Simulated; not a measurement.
# CaNiGe: one candidate structure

Aim: relax CaNiGe from this start, structure listed in a database for this formula (P4/nmm, No. 129), and see where it ends.

Method: DFT PBE, scalar-relativistic, plane waves, PAW.

## 1. Starting point

The structure is tetragonal, space group P4/nmm (No. 129). Conventional cell: a = 4.154 Å, b = 4.154 Å, c = 6.638 Å, α = 90.00°, β = 90.00°, γ = 90.00°. Ca (site symmetry 4mm) has 4 Ni at 2.97 Å and 6 Ge at 3.07 to 3.35 Å in its first shell of neighbours. Ni (site symmetry -4m2) has 4 Ge at 2.41 Å and 4 Ni at 2.94 Å and 4 Ca at 2.97 Å in its first shell of neighbours. Ge (site symmetry 4mm) is surrounded by 4 Ni at 2.41 Å.

Coordinates:

```
CELL_PARAMETERS angstrom
4.15426 0.00000 0.00000
0.00000 4.15426 0.00000
0.00000 0.00000 6.63788
ATOMIC_POSITIONS crystal
Ca 0.00000 0.50000 0.32052
Ca 0.50000 0.00000 0.67948
Ni 0.00000 0.00000 0.00000
Ni 0.50000 0.50000 0.00000
Ge 0.00000 0.50000 0.81514
Ge 0.50000 0.00000 0.18486
```

## 2. Probe: one point at the start

input.yaml reads:

```yaml
crystal:
  lattice:
    - [4.15426199, 0.0, 0.0]
    - [0.0, 4.15426199, 0.0]
    - [0.0, 0.0, 6.63787675]
  atoms:
    - { symbol: Ca, position: [0.0, 0.5, 0.32051597] }
    - { symbol: Ca, position: [0.5, 0.0, 0.67948403] }
    - { symbol: Ni, position: [0.0, 0.0, 0.0], spin: 2.0 }
    - { symbol: Ni, position: [0.5, 0.5, 0.0], spin: 2.0 }
    - { symbol: Ge, position: [0.0, 0.5, 0.81514419] }
    - { symbol: Ge, position: [0.5, 0.0, 0.18485581] }
basis:
  ecutwfc: 420
kpoints:
  mp_grid: { grid: [4, 4, 4] }
hamiltonian:
  xc: pbe
scf:
  occupations: { method: gaussian, width: 0.1 }
  lower_state_search: "off"
output:
  forces: true
  stress: true
  eigenvalues: true
  populations: true
magnetization:
  spin_polarized: true
```

Started as:

```
> dft run input.yaml --threads 1 --pin off --max-ram 2560MiB --backend cpu --events-out ev --progress --plain --runs-dir out
```

Output, shortened:

```text
[...]
SCF converged after 16 iterations
an eigenvalue changed by more than its tolerance at an iteration that met the thresholds in force, so the SCF went on 1 time: the last check found none over its tolerance
Magnetization: 0.7791 μB (42.3896 up, 41.6104 down)
Absolute magnetization: 0.7802 μB (∫|ρ↑−ρ↓|, with the PAW one-centre terms)
Spin contamination: 0.0043 ħ² per cell (⟨S²⟩ above its minimum at these occupations)
Per-site moments (μB) at R_I (Å): [(0.022904406819815797, 1.2265147012078936), (0.022904406819815763, 1.2265147012078936), (0.24840837290530685, 0.9951535849745412), (0.24840837290530676, 0.9951535849745412), (0.025558064182680546, 0.9951535849745412), (0.025558064182680414, 0.9951535849745412)]
Free energy (F): -23906.334485 eV
[...]
E sigma→0 (E₀):  -23906.319035 eV
Entropy (-TS):   -0.030899 eV (-5.150 meV/atom)
Fermi energy:    10.844515 eV
[...]
--- Forces (eV/Å), atoms counted from 1 ---
  atom   1  Ca     0.00000000     0.00000000     0.10223576
  atom   2  Ca     0.00000000     0.00000000    -0.10223576
  atom   3  Ni     0.00000000     0.00000000    -0.00000000
  atom   4  Ni     0.00000000     0.00000000     0.00000000
  atom   5  Ge     0.00000000     0.00000000    -0.22224747
  atom   6  Ge     0.00000000     0.00000000     0.22224747
[...]
--- Stress (GPa, compression-positive) ---
        2.300895       0.000000       0.000000
        0.000000       2.300895       0.000000
        0.000000       0.000000       1.668815
  P = ⅓ Tr σ = 2.0902 GPa (20.902 kbar)
--- Band table (eV; the first three rows and the last of 36) ---
[...]
--- Löwdin populations: 6 sites ---
  site symbol       q [e]    m [muB]
     0     Ca      8.5228     0.0092
     1     Ca      8.5228     0.0092
     2     Ni     17.6130     0.2252
     3     Ni     17.6130     0.2252
     4     Ge     15.2807     0.1275
     5     Ge     15.2807     0.1275
  spilling = 0.013894 (of n_electrons = 84.000000)
```

Run time: 23 s. Hardware: 1 thread of Arm Neoverse V2, shared host; peak memory 0.48 GiB.

By site:

```
atom  moment in the atom's sphere (μB)  Löwdin electrons
 Ca1                              0.02              8.52
 Ca2                              0.02              8.52
 Ni3                              0.25             17.61
 Ni4                              0.25             17.61
 Ge5                              0.03             15.28
 Ge6                              0.03             15.28
```

The Löwdin counts miss 1.17 of the 84 electrons, which the atomic orbitals do not span, so they are no charges.

From the probe: pressure 2.1 GPa, largest force 0.22 eV/Å, gap on this mesh none (metal). By this gap the next run takes a mesh of 10×10×6.

## 3. Relaxing cell and atoms

input.yaml reads:

```yaml
crystal:
  lattice:
    - [4.15426199, 0.0, 0.0]
    - [0.0, 4.15426199, 0.0]
    - [0.0, 0.0, 6.63787675]
  atoms:
    - { symbol: Ca, position: [0.0, 0.5, 0.32051597] }
    - { symbol: Ca, position: [0.5, 0.0, 0.67948403] }
    - { symbol: Ni, position: [0.0, 0.0, 0.0], spin: 0.27 }
    - { symbol: Ni, position: [0.5, 0.5, 0.0], spin: 0.27 }
    - { symbol: Ge, position: [0.0, 0.5, 0.81514419] }
    - { symbol: Ge, position: [0.5, 0.0, 0.18485581] }
basis:
  ecutwfc: 420
kpoints:
  mp_grid: { grid: [10, 10, 6] }
hamiltonian:
  xc: pbe
scf:
  occupations: { method: gaussian, width: 0.1 }
output:
  forces: true
  stress: true
  eigenvalues: true
  populations: true
magnetization:
  spin_polarized: true
relax:
  adjacent_minimum: "off"
  f_tol: 0.01
  max_steps: 80
  cell: { stress_tol: 0.05 }
```

Started as:

```
> dft run input.yaml --threads 1 --pin off --max-ram 2560MiB --backend cpu --events-out ev --progress --plain --runs-dir out
```

Output:

```text
Warning: RAYON_NUM_THREADS=1 ignored (pool sized by the plan → 1); use --threads N
Engine: dft, aarch64-unknown-linux-gnu
Pseudopotentials: kind: paw
Pseudopotential: Ca, paw, valence charge 10, recommended cutoff 420 eV (normal), Ca.paw
Pseudopotential: Ni, paw, valence charge 18, recommended cutoff 420 eV (normal), Ni.paw
Pseudopotential: Ge, paw, valence charge 14, recommended cutoff 420 eV (normal), Ge.paw
Functional definition: PBE
  parameter kappa = 0.804
  parameter beta = 0.06672455060314922
  exchange = pbe_x(kappa = kappa, mu = beta*pi^2/3)
  correlation = pbe_c(beta = beta)
Crystal: 6 atoms, lattice volume = 114.556 Å³
Basis set: ecut = 420 eV, 2207 PW (Γ), exchange–correlation on 60×60×90 points (8 copies of the dense FFT grid, shifted against one another)
Bands: 51, of which v1, the nominal top of the filled ones, is band 42 counted from 1 (41 counted from 0)
Symmetry: 16 space group operations
Space group: P4/nmm (ITA 129), of the structure as read, at distance tolerance 4.9e-5 Å
Magnetic group: BNS 129.411 (UNI 1071), of the structure as read, at distance tolerance 4.9e-5 Å
k-points: 84 of 600
Non-local potential: Ca, projectors of the file, l = 0: 3, l = 1: 2, l = 2: 2
Non-local potential: Ni, projectors of the file, l = 0: 3, l = 1: 2, l = 2: 3, l = 3: 1
Non-local potential: Ge, projectors of the file, l = 0: 2, l = 1: 2, l = 2: 3, l = 3: 1
PAW form: soft (Blöchl's): semilocal exchange-correlation on the pseudo side does not see the compensation charge
PAW one-centre angular grid: Ca, 110 points (default); XC on 64 Gauss nodes
PAW one-centre angular grid: Ni, 590 points (default); XC on 64 Gauss nodes
PAW one-centre angular grid: Ge, 590 points (default); XC on 64 Gauss nodes
Initial density: superposition of atomic densities (chi_scale 0.1, normalization cell, long waves kept (reshape's long-wave potential 0.09 eV rms))
Starting moments: Σ|m| = 0.54 μB on 2 of 6 sites
Initial wavefunctions: pseudopotential atomic-orbital guess
Functional: x = pbe(κ = 0.804, μ = 0.2195149727645171), c = pbe(β = 0.06672455060314922)
SCF iter   1: F=—  HF=-23908.333397 eV  |F-HF|=—  |Δ(HF+E_count)|=         —  Δρ=7.20e-2 (↑5.88e-2 ↓7.20e-2)  dr2=1.98e1  dr2_m=8.71e-2  M=0.697 μB ∫|m|=0.725 μB  β_m=0.30  ethr=3.10e-3  ⟨swp⟩=8.7  Hψ=36306  notcnv=0  defer=11
Mixer restart at iter 1: flushing history
preconditioner: auto → Kerker (q_TF=auto, 2.591 Å⁻¹)  [metal: Δε(μ)=0.003 eV  Ē_g=14.787 eV  σ=0.100 eV  W_gap=0.02  n_scr=36 (ndim 8)  ℏωp=27.8 eV  f_vac=0.000  D(μ)=5.42/eV (n_scr^D=46)]
spin=Collinear: Kerker preconditioning applied to the charge; magnetization (m = ρ↑ − ρ↓) channel mixes plain (no charge-response kernel on spin).
SCF iter   2: F=—  HF=-23903.252361 eV  |F-HF|=—  |Δ(HF+E_count)|=    5.08e0  Δρ=2.45e-2 (↑2.45e-2 ↓2.43e-2)  dr2=1.92e0  dr2_m=3.77e-3  M=0.553 μB ∫|m|=0.578 μB  β_m=0.27  ethr=3.10e-3  ⟨swp⟩=3.6  Hψ=19120  notcnv=0  defer=383
SCF iter   3: F=—  HF=-23904.198486 eV  |F-HF|=—  |Δ(HF+E_count)|=   9.46e-1  Δρ=1.30e-2 (↑1.24e-2 ↓1.30e-2)  dr2=7.88e-1  dr2_m=2.39e-3  M=0.541 μB ∫|m|=0.566 μB  β_m=0.59  ethr=2.28e-3  ⟨swp⟩=2.0  Hψ=13065  notcnv=0  defer=468
SCF iter   4: F=—  HF=-23905.970440 eV  |F-HF|=—  |Δ(HF+E_count)|=    1.77e0  Δρ=2.49e-2 (↑1.34e-2 ↓2.49e-2)  dr2=1.67e0  dr2_m=3.81e-2  M=0.351 μB ∫|m|=0.379 μB  β_m=0.68  ethr=9.38e-4  ⟨swp⟩=3.4  Hψ=15087  notcnv=0  defer=468
SCF iter   5: F=—  HF=-23906.442150 eV  |F-HF|=—  |Δ(HF+E_count)|=   4.72e-1  Δρ=5.75e-3 (↑4.01e-3 ↓5.75e-3)  dr2=1.54e-1  dr2_m=1.63e-2  M=0.172 μB ∫|m|=0.200 μB  β_m=0.72  ethr=9.38e-4  ⟨swp⟩=3.2  Hψ=14956  notcnv=0  defer=524
SCF iter   6: F=—  HF=-23906.416263 eV  |F-HF|=—  |Δ(HF+E_count)|=         —  Δρ=5.99e-3 (↑5.07e-3 ↓5.99e-3)  dr2=5.01e-2  dr2_m=2.96e-2  M=0.048 μB ∫|m|=0.075 μB  β_m=0.72  ethr=1.84e-4  ⟨swp⟩=2.0  Hψ=15919  notcnv=0  defer=530
Mixer restart at iter 6: flushing history
SCF iter   7: F=—  HF=-23906.416995 eV  |F-HF|=—  |Δ(HF+E_count)|=   7.32e-4  Δρ=3.48e-3 (↑3.48e-3 ↓1.97e-3)  dr2=2.28e-2  dr2_m=6.45e-3  M=0.024 μB ∫|m|=0.040 μB  β_m=0.86  ethr=5.96e-5  ⟨swp⟩=2.0  Hψ=13885  notcnv=0  defer=532
SCF iter   8: F=—  HF=-23906.424368 eV  |F-HF|=—  |Δ(HF+E_count)|=   7.37e-3  Δρ=4.62e-3 (↑3.91e-3 ↓4.62e-3)  dr2=6.91e-2  dr2_m=1.39e-4  M=0.005 μB ∫|m|=0.010 μB  β_m=0.62  ethr=2.71e-5  ⟨swp⟩=2.0  Hψ=16524  notcnv=0  defer=532  recentre
SCF iter   9: F=—  HF=-23906.411198 eV  |F-HF|=—  |Δ(HF+E_count)|=   1.32e-2  Δρ=9.42e-4 (↑7.69e-4 ↓9.42e-4)  dr2=3.60e-3  dr2_m=1.90e-5  M=0.000 μB ∫|m|=0.003 μB  β_m=0.58  ethr=2.71e-5  ⟨swp⟩=2.0  Hψ=16299  notcnv=0  defer=532
SCF iter  10: F=—  HF=-23906.411265 eV  |F-HF|=—  |Δ(HF+E_count)|=   6.69e-5  Δρ=3.10e-4 (↑2.70e-4 ↓3.10e-4)  dr2=1.05e-3  dr2_m=4.09e-5  M=-0.001 μB ∫|m|=0.003 μB  β_m=0.68  ethr=4.29e-6  ⟨swp⟩=2.6  Hψ=15113  notcnv=0  defer=512
SCF iter  11: F=—  HF=-23906.411529 eV  |F-HF|=—  |Δ(HF+E_count)|=   2.64e-4  Δρ=4.48e-4 (↑3.99e-4 ↓4.48e-4)  dr2=7.43e-4  dr2_m=7.44e-7  M=-0.000 μB ∫|m|=0.001 μB  β_m=0.80  ethr=1.26e-6  ⟨swp⟩=2.0  Hψ=10153  notcnv=0  defer=512
SCF iter  12: F=—  HF=-23906.411471 eV  |F-HF|=—  |Δ(HF+E_count)|=   5.78e-5  Δρ=1.12e-4 (↑1.07e-4 ↓1.12e-4)  dr2=4.34e-5  dr2_m=8.03e-9  M=0.000 μB ∫|m|=0.000 μB  β_m=0.90  ethr=8.85e-7  ⟨swp⟩=2.0  Hψ=10746  notcnv=0  defer=512
SCF iter  13: F=—  HF=-23906.411484 eV  |F-HF|=—  |Δ(HF+E_count)|=   1.23e-5  Δρ=5.76e-5 (↑5.76e-5 ↓4.78e-5)  dr2=1.17e-5  dr2_m=2.70e-8  M=-0.000 μB ∫|m|=0.000 μB  β_m=0.95  ethr=5.17e-8  ⟨swp⟩=1.9  Hψ=9425  notcnv=0  defer=512
SCF iter  14: F=—  HF=-23906.411484 eV  |F-HF|=—  |Δ(HF+E_count)|=   1.17e-7  Δρ=1.07e-5 (↑1.07e-5 ↓7.93e-6)  dr2=4.35e-7  dr2_m=2.65e-9  M=-0.000 μB ∫|m|=0.000 μB  β_m=0.97  ethr=1.39e-8  ⟨swp⟩=2.0  Hψ=10271  notcnv=0  defer=512
SCF iter  15: F=—  HF=-23906.411484 eV  |F-HF|=—  |Δ(HF+E_count)|=   2.90e-8  Δρ=1.90e-6 (↑1.90e-6 ↓1.28e-6)  dr2=1.49e-8  dr2_m=1.79e-10  M=-0.000 μB ∫|m|=0.000 μB  β_m=0.99  ethr=5.18e-10  ⟨swp⟩=2.0  Hψ=10779  notcnv=0  defer=512
SCF iter  16: F=-23906.411484 eV  HF=-23906.411484 eV  |F-HF|=5.17e-10  |Δ(HF+E_count)|=   1.09e-9  Δρ=4.38e-7 (↑4.38e-7 ↓4.06e-7)  dr2=7.96e-10  dr2_m=2.93e-12  M=-0.000 μB ∫|m|=0.000 μB  ethr=1.77e-11  ⟨swp⟩=8.8  Hψ=31488  notcnv=0
WARN: the starting moments were not kept: the SCF closed with an absolute magnetisation of 9.9e-6 μB, where they sum to 0.54 μB in size (2 sites). That is at most 0.1 of that sum. Measured as dr2_m measures the in/out step, that magnetisation stands 9.2e-12 eV from none, at or under the dr2_threshold of 1.0e-7 eV: it is no larger than a step whose dr2_m would equal this threshold. The system may hold no moment; this SCF shows only that its start led to no more than that. To try another start: raise the starting moments (crystal.atoms[].spin, magnetization.per_species, magnetization.initial_magnetization, or on a non-collinear deck that types none of these the spinor_matrix: blocks that start its atoms; where the total moment is fixed, keep their sum and leave initial_magnetization as it is; typed ones take the place of any that the run laid by itself, positive ones on a crystal's lanthanoids without a Hubbard term where scf.initial_density.shell_occupations: [] is typed) or, if the notice of its spin-set hold's release reads "site moments contracting" or "site moments show no strong build", lengthen the hold (scf.mixing.spin_hold: { on: { confirm: 4 } }). Each may lead to a state that holds a moment. A second SCF, from the converged charge density, with the starting moments and any scf.initial_density.shell_occupations laid on it anew, would have followed, and was not run: the deck does not ask for one (magnetization.retry_lost_moments is false, the default). To let it run, set magnetization.retry_lost_moments: true and run the deck again, where that key's refused combinations let it; where memory then withholds it, that run's warning says so.
SCF 1 converged in 16 iterations: F = -23906.411484 eV  dr2 = 7.96e-10
relax step   1: F+E_penalty+E_count = -23906.41148383 eV  Δ(F+E_penalty+E_count) = +0.000e0 eV  max|allowed force component| = 1.334e-1 eV/Å  Δτ_max = 0.0000 Å  P = +1.916 GPa  Ω = 114.556 Å³  (16 SCF iters, dr2 threshold 1.00e-7 eV, accepted)
[... 20 lines left out ...]
relax step   2: F+E_penalty+E_count = -23906.42560757 eV  Δ(F+E_penalty+E_count) = -1.412e-2 eV  max|allowed force component| = 9.432e-2 eV/Å  Δτ_max = 0.0152 Å  P = +0.074 GPa  Ω = 117.378 Å³  energy of the carried Pulay correction = -4.613e-4 eV  (10 SCF iters, dr2 threshold 6.00e-7 eV, accepted)
[... 14 lines left out ...]
relax step   3: F+E_penalty+E_count = -23906.42738516 eV  Δ(F+E_penalty+E_count) = -1.778e-3 eV  max|allowed force component| = 2.973e-2 eV/Å  Δτ_max = 0.0106 Å  P = +0.048 GPa  Ω = 117.201 Å³  energy of the carried Pulay correction = -4.327e-4 eV  (8 SCF iters, dr2 threshold 5.56e-7 eV, accepted)
[... 15 lines left out ...]
relax step   4: F+E_penalty+E_count = -23906.42760736 eV  Δ(F+E_penalty+E_count) = -2.222e-4 eV  max|allowed force component| = 1.373e-3 eV/Å  Δτ_max = 0.0045 Å  P = -0.007 GPa  Ω = 117.169 Å³  energy of the carried Pulay correction = -4.275e-4 eV  (8 SCF iters, dr2 threshold 5.52e-8 eV, accepted)
[... 22 lines left out ...]
relax step   5: F+E_penalty+E_count = -23906.42801465 eV  Δ(F+E_penalty+E_count) = -4.073e-4 eV  max|allowed force component| = 1.315e-3 eV/Å  Δτ_max = 0.0000 Å  P = -0.009 GPa  Ω = 117.169 Å³  stress off target by 1.12e-2 GPa  SCF on the basis re-selected at this cell (its energy is not comparable with the rows above)  (16 SCF iters)
basis re-selected at this cell: Δ(F+E_penalty+E_count) = -4.073e-4 eV, ΔP = -0.003 GPa vs the last step (what re-selecting the basis moved, of the pressure what is left beyond the Pulay correction that the steps carried, after the strain that the cell walked since its last selection, with what the two solves' SCF thresholds leave and, on support functions, any second-order correction that the steps lacked; it is no measure of the basis error at this ecutwfc). This SCF's stress stands 1.12e-2 GPa from its target on what of the cell is left free (relax.cell.stress_tol is 5.00e-2 GPa) and its largest allowed force component is 1.31e-3 eV/Å (relax.f_tol is 1.00e-2 eV/Å): within both
SCF converged after 16 iterations
Magnetization: -0.0000 μB (42.0000 up, 42.0000 down)
Absolute magnetization: 0.0000 μB (∫|ρ↑−ρ↓|, with the PAW one-centre terms)
Spin contamination: 0.0000 ħ² per cell (⟨S²⟩ above its minimum at these occupations)
Per-site moments (μB) at R_I (Å): [(-1.821270577949517e-10, 1.234838447528393), (-1.8212694058974652e-10, 1.2348384475283933), (-1.7059104681042723e-10, 1.003250009453319), (-1.70591255196333e-10, 1.003250009453319), (4.816618533472821e-11, 1.003250009453319), (4.8166052228148894e-11, 1.003250009453319)]
Free energy (F): -23906.428015 eV
Harris-Foulkes:  -23906.428015 eV  (|F-HF|=1.09e-11)
Internal energy: -23906.408729 eV  (E = F + TS)
E sigma→0 (E₀):  -23906.418372 eV
Entropy (-TS):   -0.019285 eV (-3.214 meV/atom)
Fermi energy:    10.566098 eV
--- Per-component energies (eV) ---
  E_band       = -1284.654566
  E_kinetic    = 1350.096008
  E_local      = -18052.674180  (includes V_loc(G=0)·N_el)
  E_nonlocal   = 2242.633592
  E_hartree    = 7843.921690
  E_xc         = -596.382335
  E_vxc        = -691.958810  (∫ρ·V_xc dr)
  E_paw        = -9023.972601  (= ΣΔE_a)
  E_vpaw       = -1820.596876  (= ΣTr[D̂ρ^β])
  E_aug_tail   = 0.001728  (compensation charges beyond the density's cutoff)
  E_ewald      = -7670.032632
  E_smearing   = -0.019285  (= −TS)
  E_closure    = 0.000000  (closes the sum)
  Σ components = -23906.428015   (vs F -23906.428015, Δ=0.00e0)
--- Forces (eV/Å), atoms counted from 1 ---
  atom   1  Ca     0.00000000     0.00000000    -0.00131483
  atom   2  Ca     0.00000000     0.00000000     0.00131483
  atom   3  Ni     0.00000000     0.00000000     0.00000000
  atom   4  Ni     0.00000000     0.00000000     0.00000000
  atom   5  Ge     0.00000000     0.00000000     0.00019390
  atom   6  Ge     0.00000000     0.00000000    -0.00019390
  max |Σ_I F_I| component: 2.17e-19 eV/Å
--- Stress (GPa, compression-positive) ---
       -0.011233       0.000000       0.000000
        0.000000      -0.011233       0.000000
        0.000000       0.000000      -0.005655
  P = ⅓ Tr σ = -0.0094 GPa (-0.094 kbar)
--- Band table (eV; the first three rows and the last of 168) ---
  k-point 0 ↑: bands = ["-92.4348", "-92.4330", "-52.8685", "-52.8685", "-52.8544", "-52.8544", "-52.8152", "-52.8125", "-30.2651", "-30.2505", "-13.4505", "-13.4505", "-13.4481", "-13.4446", "-13.4445", "-13.4445", "-13.4433", "-13.4409", "-13.4359", "-13.4303", "-11.3560", "-11.3204", "-11.3204", "-11.2802", "-11.2704", "-11.2704", "0.3230", "2.2747", "6.4180", "7.3542", "7.7288", "7.7288", "8.0947", "8.4792", "8.4792", "8.7459", "9.3389", "9.4190", "9.6477", "9.6477", "9.7830", "11.4460", "12.1590", "12.3706", "12.9483", "13.1814", "13.1814", "13.4475", "13.4475", "13.8463", "14.0776"]
[... 3 lines left out ...]
--- Relaxed structure (4 steps of the walk, 4 accepted, 1 SCFs on fresh bases) ---
  F+E_penalty+E_count = -23906.42801465 eV   max|allowed force component| = 1.315e-3 eV/Å   (the final SCF, on the basis selected at the relaxed cell)
  cell:  # Å, volume = 117.1689 Å³
    - [4.196611404073167, -3.7066186192460405e-34, 0.0]
    - [-3.7066186192460405e-34, 4.196611404073167, 0.0]
    - [0.0, 0.0, 6.652959266486464]
  atoms:
    - { symbol: Ca, position: [1.5091256207424577e-36, 0.5, 0.32091744060428395] }
    - { symbol: Ca, position: [0.5, 6.036502482970387e-38, 0.6790825593957158] }
    - { symbol: Ni, position: [4.225551738078869e-37, 6.036502482969816e-38, -4.355618373442498e-20] }
    - { symbol: Ni, position: [0.5, 0.5, -4.355618373442498e-20] }
    - { symbol: Ge, position: [-2.8371561669958092e-36, 0.5, 0.8151548875964381] }
    - { symbol: Ge, position: [0.5, -2.1127758690394323e-36, 0.18484511240356197] }
--- Löwdin populations: 6 sites ---
  site symbol       q [e]    m [muB]
     0     Ca      8.5308    -0.0000
     1     Ca      8.5308    -0.0000
     2     Ni     17.6266    -0.0000
     3     Ni     17.6266    -0.0000
     4     Ge     15.2724    -0.0000
     5     Ge     15.2724    -0.0000
  spilling = 0.013576 (of n_electrons = 84.000000)
```

Run time: 6.2 min. Hardware: 1 thread of Arm Neoverse V2, shared host; peak memory 0.9 GiB.

Step by step:

```csv
step,energy from step 1 (eV/cell),largest force component (eV/Å),pressure (GPa),volume (Å³)
1,0.0000,0.1334,1.92,114.56
2,-0.0141,0.0943,0.07,117.38
3,-0.0159,0.0297,0.05,117.20
4,-0.0161,0.0014,-0.01,117.17
5,-0.0165,0.0013,-0.01,117.17
```

Step 1 is the start. Step 5 repeats the geometry before it on a plane-wave basis chosen anew for that cell, so its energy need not be comparable with the rows above.

|  | before | after | change |
| --- | --- | --- | --- |
| a (Å) | 4.154 | 4.197 | +1.0 % |
| b (Å) | 4.154 | 4.197 | +1.0 % |
| c (Å) | 6.638 | 6.653 | +0.2 % |
| volume (Å³/atom) | 19.09 | 19.53 | +2.3 % |
| shortest distance (Å) | 2.412 | 2.432 | +0.8 % |
| space group (0.01 Å) | P4/nmm | P4/nmm | same |

Forces and stress were held to the start's 16 operations: a distortion of lower symmetry was not tested.

Per atom:

```csv
atom,Löwdin electrons
Ca1,8.53
Ca2,8.53
Ni3,17.63
Ni4,17.63
Ge5,15.27
Ge6,15.27
```

The Löwdin counts miss 1.14 of the 84 electrons, which the atomic orbitals do not span, so they are no charges.

[end of part 1 of 2]
